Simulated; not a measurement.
**No⁺ in [Rn] 5f14 7s1: an all-electron calculation**

What are the levels of the nobelium ion No+, how large are its shells, and how does its energy divide?

Method: scalar-relativistic Kohn-Sham, PBE, spin-polarised, spherical densities, finite nucleus; open shells are filled with parallel spins first. Code: a radial shooting solver on a logarithmic mesh, Libxc functionals.

## (1) Starting point

| Quantity | Value |
| --- | --- |
| element | nobelium (Z = 102) |
| charge | +1 |
| electrons | 101 |
| configuration | [Rn] 5f14 7s1 |
| nuclear rms radius | 5.8989 fm |

Outer shells as boxes (Hund's rule):

No⁺
```
[Rn] core
5f [↑↓][↑↓][↑↓][↑↓][↑↓][↑↓][↑↓]
7s [↑ ]
```

In the logs a row gives level, spin channel, occupation and eigenvalue; Etot, Ekin, Encl (electron-nucleus), Eh (Hartree) and Exc are energies, all in hartree; err is the last residual, it the number of iterations.

## (2) The run

The run's settings:

```text
Z 102
configuration [Rn] 5f14 7s1
relativity scalar-relativistic
functional pbe,pbe
spin polarised
nucleus finite rms 5.8989 fm
c 137.035999084
```

The log of the run:

```text
1s      1   1.0000       -5510.37720959
2s      1   1.0000       -1073.79720971
2p      1   3.0000        -854.90205725
3s      1   1.0000        -279.81107400
3p      1   3.0000        -220.42662291
3d      1   5.0000        -176.92872626
4s      1   1.0000         -75.44809751
4p      1   3.0000         -56.13763229
4d      1   5.0000         -39.55776989
4f      1   7.0000         -23.00751789
5s      1   1.0000         -17.59805260
5p      1   3.0000         -11.37014190
5d      1   5.0000          -5.64295052
5f      1   7.0000          -0.47175027
6s      1   1.0000          -2.59807115
6p      1   3.0000          -1.20266474
7s      1   1.0000          -0.37119575
1s      2   1.0000       -5510.37691667
2s      2   1.0000       -1073.79704600
2p      2   3.0000        -854.90192017
3s      2   1.0000        -279.81109541
3p      2   3.0000        -220.42666202
3d      2   5.0000        -176.92872688
4s      2   1.0000         -75.44797608
4p      2   3.0000         -56.13745933
4d      2   5.0000         -39.55758063
4f      2   7.0000         -23.00740348
5s      2   1.0000         -17.59815645
5p      2   3.0000         -11.37029966
5d      2   5.0000          -5.64292977
5f      2   7.0000          -0.46983180
6s      2   1.0000          -2.59647564
6p      2   3.0000          -1.19654539
7s      2   0.0000          -0.34011847
Etot -36541.4082868685
Ekin 45155.97156452146
Encl -94510.29579468447
Eh 13384.341036747872
Exc -571.4250934533665
err 5.9232254430551e-09
it 16
```

## (3) Orbitals and density

From the orbitals of this run (lengths in bohr):

| level | occupation | energy (eV) | <r> | outermost maximum (interpolated) | 90 % within | nodes |
| --- | --- | --- | --- | --- | --- | --- |
| 1s up | 1 | -149945 | 0.01161 | 0.00663 | 0.0218 | 0 |
| 1s down | 1 | -149945 | 0.01161 | 0.00663 | 0.0218 | 0 |
| 2s up | 1 | -29220 | 0.04870 | 0.0408 | 0.0765 | 1 |
| 2s down | 1 | -29220 | 0.04870 | 0.0408 | 0.0765 | 1 |
| 2p up | 3 | -23263 | 0.04691 | 0.0361 | 0.0770 | 0 |
| 2p down | 3 | -23263 | 0.04691 | 0.0361 | 0.0770 | 0 |
| 3s down | 1 | -7614.0 | 0.1261 | 0.117 | 0.186 | 2 |
| 3s up | 1 | -7614.0 | 0.1261 | 0.117 | 0.186 | 2 |
| 3p down | 3 | -5998.1 | 0.1329 | 0.122 | 0.199 | 1 |
| 3p up | 3 | -5998.1 | 0.1329 | 0.122 | 0.199 | 1 |
| 3d down | 5 | -4814.5 | 0.1216 | 0.100 | 0.188 | 0 |
| 3d up | 5 | -4814.5 | 0.1216 | 0.100 | 0.188 | 0 |
| 4s up | 1 | -2053.0 | 0.2703 | 0.258 | 0.386 | 3 |
| 4s down | 1 | -2053.0 | 0.2703 | 0.258 | 0.386 | 3 |
| 4p up | 3 | -1527.6 | 0.2959 | 0.282 | 0.426 | 2 |
| 4p down | 3 | -1527.6 | 0.2959 | 0.282 | 0.426 | 2 |
| 4d up | 5 | -1076.4 | 0.3056 | 0.284 | 0.450 | 1 |
| 4d down | 5 | -1076.4 | 0.3056 | 0.284 | 0.450 | 1 |
| 4f up | 7 | -626.07 | 0.2945 | 0.242 | 0.451 | 0 |
| 4f down | 7 | -626.06 | 0.2945 | 0.242 | 0.451 | 0 |
| 5s down | 1 | -478.87 | 0.5456 | 0.524 | 0.768 | 4 |
| 5s up | 1 | -478.87 | 0.5456 | 0.524 | 0.768 | 4 |
| 5p down | 3 | -309.40 | 0.6212 | 0.588 | 0.882 | 3 |
| 5p up | 3 | -309.40 | 0.6212 | 0.588 | 0.882 | 3 |
| 5d up | 5 | -153.55 | 0.7161 | 0.654 | 1.04 | 2 |
| 5d down | 5 | -153.55 | 0.7160 | 0.654 | 1.04 | 2 |
| 6s up | 1 | -70.697 | 1.207 | 1.10 | 1.72 | 5 |
| 6s down | 1 | -70.654 | 1.206 | 1.10 | 1.72 | 5 |
| 6p up | 3 | -32.726 | 1.564 | 1.35 | 2.28 | 4 |
| 6p down | 3 | -32.560 | 1.556 | 1.35 | 2.27 | 4 |
| 5f up | 7 | -12.837 | 1.057 | 0.785 | 1.71 | 1 |
| 5f down | 7 | -12.785 | 1.051 | 0.784 | 1.69 | 1 |
| 7s up | 1 | -10.101 | 3.403 | 2.94 | 4.96 | 6 |
| 7s down | 0 | -9.255 | 3.353 | 2.92 | 4.86 | 6 |

The radial density on a logarithmic grid:

| r (bohr) | 4πr²ρ (e/bohr) |
| --- | --- |
| 0.000678 | 24.52 |
| 0.00109 | 42.68 |
| 0.00176 | 70.75 |
| 0.00282 | 106.6 |
| 0.00455 | 141.1 |
| 0.00736 | 152.8 |
| 0.0118 | 136.6 |
| 0.0191 | 143.1 |
| 0.0306 | 199.0 |
| 0.0494 | 183.7 |
| 0.0792 | 178.9 |
| 0.128 | 180.3 |
| 0.207 | 140.9 |
| 0.331 | 108.3 |
| 0.536 | 55.60 |
| 0.859 | 35.89 |
| 1.39 | 13.91 |
| 2.22 | 2.904 |
| 3.60 | 0.4436 |
| 5.81 | 0.04617 |

Slater integrals of the outer shells (eV):

| integral | shells | value |
| --- | --- | --- |
| F0 | 7s, 7s | 7.214 |
| F0 | 7s, 5f | 9.167 |
| G3 | 7s, 5f | 0.472 |
| F0 | 7s, 6p | 8.858 |
| G1 | 7s, 6p | 0.974 |
| F0 | 7s, 6s | 9.080 |
| G0 | 7s, 6s | 0.323 |
| F0 | 5f, 5f | 23.680 |
| F2 | 5f, 5f | 11.570 |
| F4 | 5f, 5f | 7.517 |

X-ray form factor f at sin θ/λ (1/Å): 0.05: 99.84, 0.15: 92.53, 0.25: 82.80, 0.4: 69.14, 0.6: 55.82, 1: 40.02, 1.5: 28.76.

## (4) Summary of results

```
                        quantity                   value
                    total energy     -36541.4083 hartree
exchange-correlation share of it                  1.56 %
                            −T/E                  1.2357
          highest occupied level       7s up, -10.101 eV
    most extended occupied level  7s up, <r> = 3.40 bohr
 radius at density 0.001 e/bohr³               4.28 bohr
    maxima of the radial density                       5
         ionisation energy, NIST       12.93 (theory) eV
```

**Reading.** The radial density shows 5 maxima for 7 occupied principal shells; where shells overlap, one shows as a shoulder or not at all. Relativity lifts −T/E to 1.236. Minus the highest eigenvalue, 10.101 eV, is 78 % of the tabulated ionisation energy (12.93 eV); the potential of a semilocal functional falls off too fast, so its top eigenvalue is too shallow. 

The run behind this needed 0.35 s on one thread (processor not recorded).
